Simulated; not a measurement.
# LiH2IO: structure types compared, part 3 of 4

2 trial structures of LiH2IO are relaxed, then compared.

DFT PBE, scalar-relativistic, plane waves, PAW.

### 4 Candidate B: structure listed in a database for this formula (Pm, No. 6)

It takes space group Pm (No. 6, monoclinic). The conventional cell has a = 5.673 Å, b = 4.390 Å, c = 6.350 Å, α = 90.00°, β = 90.19°, γ = 90.00°. Around Li (site symmetry m) lie 2 O at 2.12 to 2.13 Å and 4 I at 3.06 Å. H (site symmetry 1) has 1 O at 0.99 Å as nearest neighbours. I (site symmetry m) has 2 H at 2.64 Å and 4 Li at 3.06 Å as nearest neighbours. I (site symmetry m) has 2 H at 2.67 Å and 4 Li at 3.06 Å as nearest neighbours. O (site symmetry m) has 2 H at 0.99 Å as nearest neighbours.

```cif
data_structure
_symmetry_space_group_name_H-M 'P 1'
_symmetry_Int_Tables_number 1
_cell_length_a 5.6733
_cell_length_b 4.3900
_cell_length_c 6.3495
_cell_angle_alpha 90.000
_cell_angle_beta 90.186
_cell_angle_gamma 90.000
_cell_volume 158.14
loop_
_atom_site_label
_atom_site_type_symbol
_atom_site_fract_x
_atom_site_fract_y
_atom_site_fract_z
_atom_site_occupancy
Li1 Li 0.74887 0.50000 0.25046 1
Li2 Li 0.74674 0.50000 0.75189 1
H1 H 0.39125 0.67637 0.00018 1
H2 H 0.39125 0.32363 0.00018 1
H3 H 0.09983 0.67690 0.51053 1
H4 H 0.09983 0.32310 0.51053 1
I1 I 0.99959 0.00000 0.00121 1
I2 I 0.49807 0.00000 0.50007 1
O1 O 0.50027 0.50000 0.00005 1
O2 O 0.99130 0.50000 0.50791 1
```

### 5 Quick check of gap, pressure and forces (candidate B)

Input file input.yaml:

```yaml
crystal:
  lattice:
    - [5.673307, 0.0, 0.0]
    - [0.0, 4.390022, 0.0]
    - [-0.020666, 0.0, 6.349473]
  atoms:
    - { symbol: Li, position: [0.748874, 0.5, 0.250456] }
    - { symbol: Li, position: [0.746735, 0.5, 0.751887] }
    - { symbol: H, position: [0.391251, 0.676371, 0.00018] }
    - { symbol: H, position: [0.391251, 0.323629, 0.00018] }
    - { symbol: H, position: [0.099828, 0.676905, 0.51053] }
    - { symbol: H, position: [0.099828, 0.323095, 0.51053] }
    - { symbol: I, position: [0.999594, 0.0, 0.001207] }
    - { symbol: I, position: [0.498066, 0.0, 0.500068] }
    - { symbol: O, position: [0.500271, 0.5, 5.2e-05] }
    - { symbol: O, position: [0.991302, 0.5, 0.507909] }
basis:
  ecutwfc: 420
kpoints:
  mp_grid: { grid: [4, 4, 4] }
hamiltonian:
  xc: pbe
scf:
  occupations: { method: gaussian, width: 0.1 }
  lower_state_search: "off"
output:
  forces: true
  stress: true
  eigenvalues: true
```

Command:

```bash
$ dft run input.yaml --threads 1 --pin off --max-ram 2560MiB --backend cpu --events-out ev --progress --plain --runs-dir out
```

What it wrote (excerpt; [...] marks lines left out):

```text
Warning: RAYON_NUM_THREADS=1 ignored (pool sized by the plan → 1); use --threads N
[...]
Pseudopotentials: kind: paw
Pseudopotential: Li, paw, valence charge 3, recommended cutoff 420 eV (normal), Li.paw
Pseudopotential: H, paw, valence charge 1, recommended cutoff 420 eV (normal), H.paw
Pseudopotential: I, paw, valence charge 17, recommended cutoff 420 eV (normal), I.paw
Pseudopotential: O, paw, valence charge 6, recommended cutoff 420 eV (normal), O.paw
[...]
  atom   5  H     -0.08773854    -0.19197360    -0.02858571
  atom   6  H     -0.08773854     0.19197360    -0.02858571
  atom   7  I      0.00659022    -0.00000000     0.02045480
  atom   8  I     -0.05333370    -0.00000000     0.00842926
[...]
--- Stress (GPa, compression-positive) ---
       -0.563514       0.000000      -0.022747
        0.000000      -0.369636       0.000000
       -0.022747       0.000000       0.284828
  P = ⅓ Tr σ = -0.2161 GPa (-2.161 kbar)
--- Band table (eV; the first three rows and the last of 30) ---
[...]
```

It took 16 s on 1 thread of Arm Neoverse V1, shared host; peak memory 0.41 GiB.

Read-out: pressure -0.2 GPa, largest force 0.21 eV/Å, gap on this mesh 3.63 eV. By this gap the next run takes a mesh of 4×6×4 and a smearing of 0.02 eV.

### 6 Relaxing cell and atoms (candidate B)

input.yaml: that of step 5 with these lines changed.

```diff
@@ -19,3 +19,3 @@
 kpoints:
-  mp_grid: { grid: [4, 4, 4] }
+  mp_grid: { grid: [4, 6, 4] }
 hamiltonian:
@@ -23,4 +23,3 @@
 scf:
-  occupations: { method: gaussian, width: 0.1 }
-  lower_state_search: "off"
+  occupations: { method: gaussian, width: 0.02 }
 output:
@@ -29 +28,6 @@
   eigenvalues: true
+relax:
+  adjacent_minimum: "off"
+  f_tol: 0.01
+  max_steps: 80
+  cell: { stress_tol: 0.05 }
```

Command:

```bash
$ dft run input.yaml --threads 1 --pin off --max-ram 2560MiB --backend cpu --events-out ev --progress --plain --runs-dir out
```

What it wrote:

```text
Warning: RAYON_NUM_THREADS=1 ignored (pool sized by the plan → 1); use --threads N
[... 11 set-up lines as earlier in the session ...]
Crystal: 10 atoms, lattice volume = 158.140 Å³
Basis set: ecut = 420 eV, 3075 PW (Γ), exchange–correlation on 80×60×90 points (8 copies of the dense FFT grid, shifted against one another)
Bands: 38, of which v1, the nominal top of the filled ones, is band 28 counted from 1 (27 counted from 0)
Symmetry: 2 space group operations
Space group: Pm (ITA 6), of the structure as read, at distance tolerance 5.4e-5 Å
k-points: 40 of 96 (time reversal used)
[... 12 set-up lines as earlier in the session ...]
SCF iter   1: F=—  HF=-16639.947620 eV  |F-HF|=—  |Δ(HF+E_count)|=         —  Δρ=1.44e-3  dr2=4.79e-3  ethr=1.77e-3  ⟨swp⟩=7.6  Hψ=7441  notcnv=0  defer=2
preconditioner: auto → Resta (q_TF=auto, 2.295 Å⁻¹)  ε∞=2.8  [insulator: Δε(μ)=3.656 eV  Ē_g=11.555 eV  σ=0.020 eV  W_gap=1.00  n_scr=34 (ndim 8)  ℏωp=15.6 eV  f_vac=0.044  D(μ)=0.00/eV (n_scr^D=0)  ε∞_Penn≈2.8]
SCF iter   2: F=—  HF=-16639.945948 eV  |F-HF|=—  |Δ(HF+E_count)|=   1.67e-3  Δρ=7.37e-4  dr2=5.89e-4  ethr=8.56e-6  ⟨swp⟩=2.6  Hψ=3215  notcnv=0  defer=121
SCF iter   3: F=—  HF=-16639.945449 eV  |F-HF|=—  |Δ(HF+E_count)|=   4.99e-4  Δρ=3.39e-4  dr2=1.84e-4  ethr=1.05e-6  ⟨swp⟩=3.0  Hψ=2695  notcnv=0  defer=121
SCF iter   4: F=—  HF=-16639.945453 eV  |F-HF|=—  |Δ(HF+E_count)|=   3.39e-6  Δρ=9.07e-5  dr2=1.16e-5  ethr=3.29e-7  ⟨swp⟩=3.0  Hψ=2553  notcnv=0  defer=121
SCF iter   5: F=—  HF=-16639.945399 eV  |F-HF|=—  |Δ(HF+E_count)|=   5.32e-5  Δρ=3.56e-5  dr2=2.17e-6  ethr=2.08e-8  ⟨swp⟩=2.0  Hψ=2439  notcnv=0  defer=121
SCF iter   6: F=—  HF=-16639.945401 eV  |F-HF|=—  |Δ(HF+E_count)|=   1.54e-6  Δρ=8.19e-6  dr2=1.49e-7  ethr=3.87e-9  ⟨swp⟩=2.0  Hψ=2037  notcnv=0  defer=121
SCF iter   7: F=-16639.945401 eV  HF=-16639.945401 eV  |F-HF|=3.11e-9  |Δ(HF+E_count)|=   1.01e-7  Δρ=3.32e-6  dr2=1.66e-8  ethr=1.79e-10  ⟨swp⟩=11.8  Hψ=7564  notcnv=0
SCF 1 converged in 7 iterations: F = -16639.945401 eV  dr2 = 1.66e-8
relax step   1: F+E_penalty+E_count = -16639.94540101 eV  Δ(F+E_penalty+E_count) = +0.000e0 eV  max|allowed force component| = 1.929e-1 eV/Å  Δτ_max = 0.0000 Å  P = -0.227 GPa  Ω = 158.140 Å³  (7 SCF iters, dr2 threshold 1.00e-7 eV, accepted)
Crystal: 10 atoms, lattice volume = 160.371 Å³
Basis set: ecut = 420 eV, 3153 PW (Γ), exchange–correlation on 80×60×90 points (8 copies of the dense FFT grid, shifted against one another)
[... 2 set-up lines as earlier in the session ...]
iter 1 solved again at ethr=8.71e-5 eV; its pass at ethr=3.10e-3 eV (dr2=4.88e-2 eV) is discarded
SCF iter   1: F=—  HF=-16639.959510 eV  |F-HF|=—  |Δ(HF+E_count)|=         —  Δρ=8.62e-3  dr2=4.86e-2  ethr=8.71e-5  ⟨swp⟩=3.2  Hψ=8103  notcnv=0
preconditioner: auto → Resta (q_TF=auto, 2.289 Å⁻¹)  ε∞=2.8  [insulator: Δε(μ)=3.630 eV  Ē_g=11.546 eV  σ=0.020 eV  W_gap=1.00  n_scr=34 (ndim 8)  ℏωp=15.5 eV  f_vac=0.049  D(μ)=0.00/eV (n_scr^D=0)  ε∞_Penn≈2.8]
SCF iter   2: F=—  HF=-16639.954780 eV  |F-HF|=—  |Δ(HF+E_count)|=   4.73e-3  Δρ=4.10e-3  dr2=8.37e-3  ethr=8.67e-5  ⟨swp⟩=3.0  Hψ=3086  notcnv=0
SCF iter   3: F=—  HF=-16639.956776 eV  |F-HF|=—  |Δ(HF+E_count)|=   2.00e-3  Δρ=9.45e-4  dr2=6.87e-4  ethr=1.49e-5  ⟨swp⟩=3.0  Hψ=2961  notcnv=0
SCF iter   4: F=—  HF=-16639.957109 eV  |F-HF|=—  |Δ(HF+E_count)|=   3.33e-4  Δρ=2.41e-4  dr2=7.01e-5  ethr=1.23e-6  ⟨swp⟩=2.0  Hψ=2062  notcnv=0
SCF iter   5: F=—  HF=-16639.957121 eV  |F-HF|=—  |Δ(HF+E_count)|=   1.16e-5  Δρ=1.05e-4  dr2=1.56e-5  ethr=1.25e-7  ⟨swp⟩=2.0  Hψ=2078  notcnv=0
SCF iter   6: F=—  HF=-16639.957126 eV  |F-HF|=—  |Δ(HF+E_count)|=   4.91e-6  Δρ=2.77e-5  dr2=1.47e-6  ethr=2.78e-8  ⟨swp⟩=2.0  Hψ=2020  notcnv=0
SCF iter   7: F=-16639.957127 eV  HF=-16639.957127 eV  |F-HF|=5.41e-8  |Δ(HF+E_count)|=   1.56e-6  Δρ=6.25e-6  dr2=7.11e-8  ethr=1.79e-9  ⟨swp⟩=8.1  Hψ=7021  notcnv=0
SCF 2 converged in 7 iterations: F = -16639.957127 eV  dr2 = 7.11e-8
relax step   2: F+E_penalty+E_count = -16639.95712713 eV  Δ(F+E_penalty+E_count) = -1.173e-2 eV  max|allowed force component| = 8.675e-2 eV/Å  Δτ_max = 0.0653 Å  P = -0.259 GPa  Ω = 160.371 Å³  energy of the carried Pulay correction = -3.421e-3 eV  (7 SCF iters, dr2 threshold 1.00e-6 eV, accepted)
Crystal: 10 atoms, lattice volume = 159.873 Å³
Basis set: ecut = 420 eV, 3137 PW (Γ), exchange–correlation on 80×60×90 points (8 copies of the dense FFT grid, shifted against one another)
iter 1 solved again at ethr=1.27e-5 eV; its pass at ethr=3.10e-3 eV (dr2=7.10e-3 eV) is discarded
SCF iter   1: F=—  HF=-16639.962388 eV  |F-HF|=—  |Δ(HF+E_count)|=         —  Δρ=3.34e-3  dr2=6.95e-3  ethr=1.27e-5  ⟨swp⟩=3.5  Hψ=7882  notcnv=0
preconditioner: auto → Resta (q_TF=auto, 2.291 Å⁻¹)  ε∞=2.8  [insulator: Δε(μ)=3.609 eV  Ē_g=11.565 eV  σ=0.020 eV  W_gap=1.00  n_scr=34 (ndim 8)  ℏωp=15.5 eV  f_vac=0.047  D(μ)=0.00/eV (n_scr^D=0)  ε∞_Penn≈2.8]
SCF iter   2: F=—  HF=-16639.961277 eV  |F-HF|=—  |Δ(HF+E_count)|=   1.11e-3  Δρ=1.53e-3  dr2=9.78e-4  ethr=1.24e-5  ⟨swp⟩=2.2  Hψ=2809  notcnv=0
SCF iter   3: F=—  HF=-16639.961426 eV  |F-HF|=—  |Δ(HF+E_count)|=   1.49e-4  Δρ=3.85e-4  dr2=7.87e-5  ethr=1.75e-6  ⟨swp⟩=2.0  Hψ=2559  notcnv=0
SCF iter   4: F=—  HF=-16639.961451 eV  |F-HF|=—  |Δ(HF+E_count)|=   2.46e-5  Δρ=7.78e-5  dr2=6.89e-6  ethr=1.40e-7  ⟨swp⟩=2.2  Hψ=2121  notcnv=0
SCF iter   5: F=—  HF=-16639.961451 eV  |F-HF|=—  |Δ(HF+E_count)|=   3.52e-7  Δρ=3.65e-5  dr2=1.55e-6  ethr=1.23e-8  ⟨swp⟩=2.0  Hψ=2120  notcnv=0
SCF iter   6: F=-16639.961451 eV  HF=-16639.961451 eV  |F-HF|=6.07e-8  |Δ(HF+E_count)|=   1.57e-7  Δρ=8.55e-6  dr2=1.09e-7  ethr=8.40e-10  ⟨swp⟩=7.7  Hψ=7008  notcnv=0
SCF 3 converged in 6 iterations: F = -16639.961451 eV  dr2 = 1.09e-7
relax step   3: F+E_penalty+E_count = -16639.96145124 eV  Δ(F+E_penalty+E_count) = -4.324e-3 eV  max|allowed force component| = 4.663e-2 eV/Å  Δτ_max = 0.0261 Å  P = -0.047 GPa  Ω = 159.873 Å³  energy of the carried Pulay correction = -2.662e-3 eV  (6 SCF iters, dr2 threshold 4.70e-7 eV, accepted)
[... 11 lines left out ...]
relax step   4: F+E_penalty+E_count = -16639.95997074 eV  Δ(F+E_penalty+E_count) = +1.480e-3 eV  max|allowed force component| = 3.112e-1 eV/Å  Δτ_max = 0.0227 Å  P = -0.220 GPa  Ω = 159.294 Å³  energy of the carried Pulay correction = -1.776e-3 eV  (6 SCF iters, dr2 threshold 1.36e-7 eV, rejected (line search))
[... 14 lines left out ...]
relax step   5: F+E_penalty+E_count = -16639.96329391 eV  Δ(F+E_penalty+E_count) = -1.843e-3 eV  max|allowed force component| = 1.496e-2 eV/Å  Δτ_max = 0.0105 Å  P = -0.014 GPa  Ω = 159.447 Å³  energy of the carried Pulay correction = -2.011e-3 eV  (9 SCF iters, accepted)
[... 11 lines left out ...]
relax step   6: F+E_penalty+E_count = -16639.96377040 eV  Δ(F+E_penalty+E_count) = -4.765e-4 eV  max|allowed force component| = 1.072e-2 eV/Å  Δτ_max = 0.0053 Å  P = -0.001 GPa  Ω = 159.246 Å³  energy of the carried Pulay correction = -1.703e-3 eV  (6 SCF iters, dr2 threshold 1.74e-8 eV, accepted)
[... 11 lines left out ...]
relax step   7: F+E_penalty+E_count = -16639.96373983 eV  Δ(F+E_penalty+E_count) = +3.057e-5 eV  max|allowed force component| = 8.691e-4 eV/Å  Δτ_max = 0.0020 Å  P = -0.001 GPa  Ω = 159.289 Å³  energy of the carried Pulay correction = -1.769e-3 eV  (6 SCF iters, dr2 threshold 7.19e-9 eV, accepted)
[... 11 lines left out ...]
relax step   8: F+E_penalty+E_count = -16639.96636275 eV  Δ(F+E_penalty+E_count) = -2.623e-3 eV  max|allowed force component| = 1.012e-3 eV/Å  Δτ_max = 0.0000 Å  P = +0.020 GPa  Ω = 159.289 Å³  stress off target by 8.45e-2 GPa  SCF on the basis re-selected at this cell (its energy is not comparable with the rows above)  (7 SCF iters)
[... 10 lines left out ...]
relax step   9: F+E_penalty+E_count = -16639.96618097 eV  Δ(F+E_penalty+E_count) = +1.818e-4 eV  max|allowed force component| = 4.962e-4 eV/Å  Δτ_max = 0.0011 Å  P = +0.006 GPa  Ω = 159.446 Å³  energy of the carried Pulay correction = -3.120e-4 eV  (5 SCF iters, dr2 threshold 1.78e-8 eV, accepted)
iter 1 solved again at ethr=5.30e-7 eV; its pass at ethr=3.10e-3 eV (dr2=2.97e-4 eV) is discarded
SCF iter   1: F=—  HF=-16639.965837 eV  |F-HF|=—  |Δ(HF+E_count)|=         —  Δρ=1.03e-4  dr2=3.91e-7  ethr=5.30e-7  ⟨swp⟩=3.5  Hψ=11399  notcnv=0
eigensolver tolerance schedule: the retry pair's looser diagonalisation over-reported the residual by 756.69 of it (diagonalisation noise at 0.15 of the residual, at the tolerance the schedule requests for it); recorded, not acted on — ethr = c·dr2/N_el stays at c = 1.0e-1
preconditioner: auto → Resta (q_TF=auto, 2.292 Å⁻¹)  ε∞=2.8  [insulator: Δε(μ)=3.600 eV  Ē_g=11.568 eV  σ=0.020 eV  W_gap=1.00  n_scr=34 (ndim 8)  ℏωp=15.6 eV  f_vac=0.046  D(μ)=0.00/eV (n_scr^D=0)  ε∞_Penn≈2.8]
SCF iter   2: F=—  HF=-16639.966298 eV  |F-HF|=—  |Δ(HF+E_count)|=   4.61e-4  Δρ=5.19e-5  dr2=9.84e-8  ethr=6.99e-10  ⟨swp⟩=3.0  Hψ=2859  notcnv=0
SCF iter   3: F=—  HF=-16639.966452 eV  |F-HF|=—  |Δ(HF+E_count)|=   1.54e-4  Δρ=3.29e-6  dr2=5.71e-9  ethr=1.76e-10  ⟨swp⟩=2.0  Hψ=2160  notcnv=0
SCF iter   4: F=—  HF=-16639.966452 eV  |F-HF|=—  |Δ(HF+E_count)|=   3.03e-7  Δρ=7.22e-7  dr2=6.91e-10  ethr=1.02e-11  ⟨swp⟩=2.0  Hψ=2157  notcnv=0
SCF iter   5: F=—  HF=-16639.966452 eV  |F-HF|=—  |Δ(HF+E_count)|=   5.42e-9  Δρ=2.32e-7  dr2=1.24e-10  ethr=1.00e-12  ⟨swp⟩=6.0  Hψ=5594  notcnv=0
SCF iter   6: F=-16639.966452 eV  HF=-16639.966452 eV  |F-HF|=2.18e-11  |Δ(HF+E_count)|=  2.95e-10  Δρ=8.23e-8  dr2=1.05e-11  ethr=1.00e-12  ⟨swp⟩=4.8  Hψ=4609  notcnv=0
SCF 10 converged in 6 iterations: F = -16639.966452 eV  dr2 = 1.05e-11
relax step  10: F+E_penalty+E_count = -16639.96645195 eV  Δ(F+E_penalty+E_count) = -2.710e-4 eV  max|allowed force component| = 4.247e-4 eV/Å  Δτ_max = 0.0000 Å  P = +0.007 GPa  Ω = 159.446 Å³  stress off target by 2.18e-2 GPa  SCF on the basis re-selected at this cell (its energy is not comparable with the rows above)  (6 SCF iters)
basis re-selected at this cell: Δ(F+E_penalty+E_count) = -2.710e-4 eV, ΔP = +0.001 GPa vs the last step (what re-selecting the basis moved, of the pressure what is left beyond the Pulay correction that the steps carried, after the strain that the cell walked since its last selection, with what the two solves' SCF thresholds leave and, on support functions, any second-order correction that the steps lacked; it is no measure of the basis error at this ecutwfc). This SCF's stress stands 2.18e-2 GPa from its target on what of the cell is left free (relax.cell.stress_tol is 5.00e-2 GPa) and its largest allowed force component is 4.25e-4 eV/Å (relax.f_tol is 1.00e-2 eV/Å): within both
SCF converged after 6 iterations
Free energy (F): -16639.966452 eV
Harris-Foulkes:  -16639.966452 eV  (|F-HF|=2.18e-11)
Internal energy: -16639.966452 eV  (E = F + TS)
E sigma→0 (E₀):  -16639.966452 eV
Fermi energy:    4.555917 eV
--- Per-component energies (eV) ---
  E_band       = -1101.288363
  E_kinetic    = 825.931065
  E_local      = -5447.893034  (includes V_loc(G=0)·N_el)
  E_nonlocal   = -143.707606
  E_hartree    = 2559.481296
  E_xc         = -459.537622
  E_vxc        = -517.437511  (∫ρ·V_xc dr)
  E_paw        = -9995.800199  (= ΣΔE_a)
  E_vpaw       = -937.144249  (= ΣTr[D̂ρ^β])
  E_aug_tail   = 0.000442  (compensation charges beyond the density's cutoff)
  E_ewald      = -3978.440794
  E_smearing   = -0.000000  (= −TS)
  E_closure    = -0.000000  (closes the sum)
  Σ components = -16639.966452   (vs F -16639.966452, Δ=0.00e0)
--- Forces (eV/Å), atoms counted from 1 ---
  atom   1  Li     0.00006767     0.00000000    -0.00003498
  atom   2  Li    -0.00006204     0.00000000    -0.00000710
  atom   3  H     -0.00006374    -0.00004615    -0.00002525
  atom   4  H     -0.00006374     0.00004615    -0.00002525
  atom   5  H      0.00005087    -0.00002516    -0.00003134
  atom   6  H      0.00005087     0.00002516    -0.00003134
  atom   7  I      0.00032103     0.00000000     0.00007239
  atom   8  I     -0.00028695     0.00000000     0.00007351
  atom   9  O      0.00041100     0.00000000     0.00005318
  atom  10  O     -0.00042470     0.00000000    -0.00004341
  max |Σ_I F_I| component: 4.10e-7 eV/Å
--- Stress (GPa, compression-positive) ---
       -0.004280       0.000000       0.000761
        0.000000       0.003372       0.000000
        0.000761       0.000000       0.021751
  P = ⅓ Tr σ = 0.0069 GPa (0.069 kbar)
--- Band table (eV; the first three rows and the last of 40) ---
  k-point 0: bands = ["-42.1168", "-42.1127", "-40.5244", "-40.5244", "-40.5222", "-40.5221", "-40.5028", "-40.5027", "-40.5001", "-40.4993", "-40.4939", "-40.4938", "-18.0647", "-18.0621", "-8.4098", "-8.0845", "-5.6029", "-5.5448", "-3.1242", "-3.1049", "-1.0464", "-0.7777", "1.4118", "1.4900", "2.1187", "2.3966", "2.5101", "2.6069", "6.3560", "6.6576", "8.1510", "8.2892", "9.0991", "9.2966", "9.7896", "11.0647", "12.3601", "12.6216"]
  k-point 1: bands = ["-42.1162", "-42.1133", "-40.5244", "-40.5244", "-40.5222", "-40.5221", "-40.5028", "-40.5027", "-40.5000", "-40.4994", "-40.4939", "-40.4938", "-18.0642", "-18.0624", "-8.3675", "-8.1381", "-5.5939", "-5.5527", "-3.1209", "-3.1073", "-0.9233", "-0.7447", "1.3726", "1.5869", "2.1620", "2.1838", "2.2391", "2.4363", "6.8707", "6.9932", "8.2023", "8.4524", "9.4538", "9.6841", "10.0288", "10.8461", "11.4878", "11.9906"]
  k-point 2: bands = ["-42.1148", "-42.1147", "-40.5244", "-40.5244", "-40.5222", "-40.5222", "-40.5027", "-40.5027", "-40.4997", "-40.4997", "-40.4939", "-40.4938", "-18.0633", "-18.0633", "-8.2584", "-8.2583", "-5.5725", "-5.5725", "-3.1140", "-3.1139", "-0.7487", "-0.7487", "1.5294", "1.5294", "1.9186", "1.9187", "2.2841", "2.2842", "7.3973", "7.3974", "8.4443", "8.4445", "9.8665", "9.8666", "11.1303", "11.1306", "11.1592", "11.1594"]
  k-point 39: bands = ["-42.1148", "-42.1147", "-40.5245", "-40.5244", "-40.5219", "-40.5219", "-40.5028", "-40.5028", "-40.4997", "-40.4997", "-40.4938", "-40.4937", "-18.0490", "-18.0490", "-8.1270", "-8.1269", "-5.7629", "-5.7629", "-3.1013", "-3.1012", "-0.8203", "-0.8203", "1.1099", "1.1101", "1.3219", "1.3220", "2.7399", "2.7403", "7.3111", "7.3113", "8.7055", "8.7060", "9.9517", "9.9524", "10.4180", "10.4183", "12.2360", "12.2362"]
--- Relaxed structure (8 steps of the walk, 7 accepted, 2 SCFs on fresh bases) ---
  F+E_penalty+E_count = -16639.96645195 eV   max|allowed force component| = 4.247e-4 eV/Å   (the final SCF, on the basis selected at the relaxed cell)
  cell:  # Å, volume = 159.4465 Å³
    - [5.609987532133396, -1.9565570326846565e-18, 0.008811549523327616]
    - [-1.513989709659708e-18, 4.4058780959413975, -1.5574218630119278e-17]
    - [-0.010573604874993934, -2.2518518717377615e-17, 6.450887392504518]
  atoms:
    - { symbol: Li, position: [0.7466674069391384, 0.5, 0.25332248909035127] }
    - { symbol: Li, position: [0.7467324530251445, 0.5, 0.7533209708170171] }
    - { symbol: H, position: [0.40328364055984245, 0.6747554253947312, 0.0032834779211349755] }
    - { symbol: H, position: [0.40328364055984245, 0.3252445746052688, 0.0032834779211349764] }
    - { symbol: H, position: [0.09011764160234925, 0.6747551390779123, 0.5033099381078868] }
    - { symbol: H, position: [0.09011764160234925, 0.32524486092208754, 0.5033099381078868] }
    - { symbol: I, position: [1.0063726018951833, -6.70314749631844e-19, 0.0032856795483646563] }
    - { symbol: I, position: [0.4870240293521258, -1.0350443493818677e-18, 0.5032823695450193] }
    - { symbol: O, position: [0.5136373658905761, 0.5, 0.0032904171539122435] }
    - { symbol: O, position: [0.9797635785734489, 0.5, 0.5033102417872913] }
```

Run time: 4.3 min. Hardware: 1 thread of Arm Neoverse V1, shared host; peak memory 0.48 GiB.

Relaxation path:

| step | E - E(step 1) (eV/cell) | largest force component (eV/Å) | pressure (GPa) | volume (Å³) |
| --- | --- | --- | --- | --- |
| 1 | 0.0000 | 0.1929 | -0.23 | 158.14 |
| 2 | -0.0117 | 0.0867 | -0.26 | 160.37 |
| 3 | -0.0160 | 0.0466 | -0.05 | 159.87 |
| 4 | -0.0146 | 0.3112 | -0.22 | 159.29 |
| 5 | -0.0179 | 0.0150 | -0.01 | 159.45 |
| 6 | -0.0184 | 0.0107 | 0.00 | 159.25 |
| 7 | -0.0183 | 0.0009 | 0.00 | 159.29 |
| 8 | -0.0210 | 0.0010 | 0.02 | 159.29 |
| 9 | -0.0208 | 0.0005 | 0.01 | 159.45 |
| 10 | -0.0211 | 0.0004 | 0.01 | 159.45 |

Step 1 is the start. Steps 8, 10 each repeat the geometry before them on a plane-wave basis chosen anew, so the energy can jump there without any move. Step 4 was tried and not accepted.

|  | before | after | change |
| --- | --- | --- | --- |
| a (Å) | 5.673 | 5.610 | -1.1 % |
| b (Å) | 4.390 | 4.406 | +0.4 % |
| c (Å) | 6.350 | 6.451 | +1.6 % |
| β (°) | 90.19 | 90.00 | -0.2 % |
| volume (Å³/atom) | 15.81 | 15.94 | +0.8 % |
| shortest distance (Å) | 0.991 | 0.988 | -0.3 % |
| space group (0.01 Å) | Pm | Pmma | changed |

### 7 A run with other settings

Input file input.yaml:

```yaml
crystal:
  lattice:
    - [5.6099875321, 0.0, 0.0088115495]
    - [0.0, 4.4058780959, 0.0]
    - [-0.0105736049, 0.0, 6.4508873925]
  atoms:
    - { symbol: Li, position: [0.7466674069, 0.5, 0.2533224891] }
    - { symbol: Li, position: [0.746732453, 0.5, 0.7533209708] }
    - { symbol: H, position: [0.4032836406, 0.6747554254, 0.0032834779] }
    - { symbol: H, position: [0.4032836406, 0.3252445746, 0.0032834779] }
    - { symbol: H, position: [0.0901176416, 0.6747551391, 0.5033099381] }
    - { symbol: H, position: [0.0901176416, 0.3252448609, 0.5033099381] }
    - { symbol: I, position: [1.0063726019, 0.0, 0.0032856795] }
    - { symbol: I, position: [0.4870240294, 0.0, 0.5032823695] }
    - { symbol: O, position: [0.5136373659, 0.5, 0.0032904172] }
    - { symbol: O, position: [0.9797635786, 0.5, 0.5033102418] }
basis:
  ecutwfc: 420
kpoints:
  mp_grid: { grid: [4, 6, 4] }
hamiltonian:
  xc: pbe
scf:
  occupations: { method: gaussian, width: 0.02 }
  max_iter: many
output:
  forces: true
  eigenvalues: true
  stress: true
```

Command:

```bash
$ dft run input.yaml --threads 1 --pin off --max-ram 2560MiB --backend cpu --events-out ev --progress --plain --runs-dir out
```

What it wrote:

```text
Error: YAML parse error: error: line 25 column 13: invalid u64
  --> <input>:25:13
   |
23 | scf:
24 |   occupations: { method: gaussian, width: 0.02 }
25 |   max_iter: many
   |             ^ invalid u64
26 | output:
27 |   forces: true
   |
```

Wall time 0.02 s (1 thread of Arm Neoverse V1, shared host); peak memory 0.021 GiB.

### 8 Diagnosis

The run ended at the input check. The line that matters: «line 25 column 13: invalid u64»

Look at the input: scf.max_iter is many. The key wants another kind of value (number, word, list or true/false) than the one typed.

Remedy: delete scf.max_iter (the default then holds).

(Part 3 of 4 ends here.)
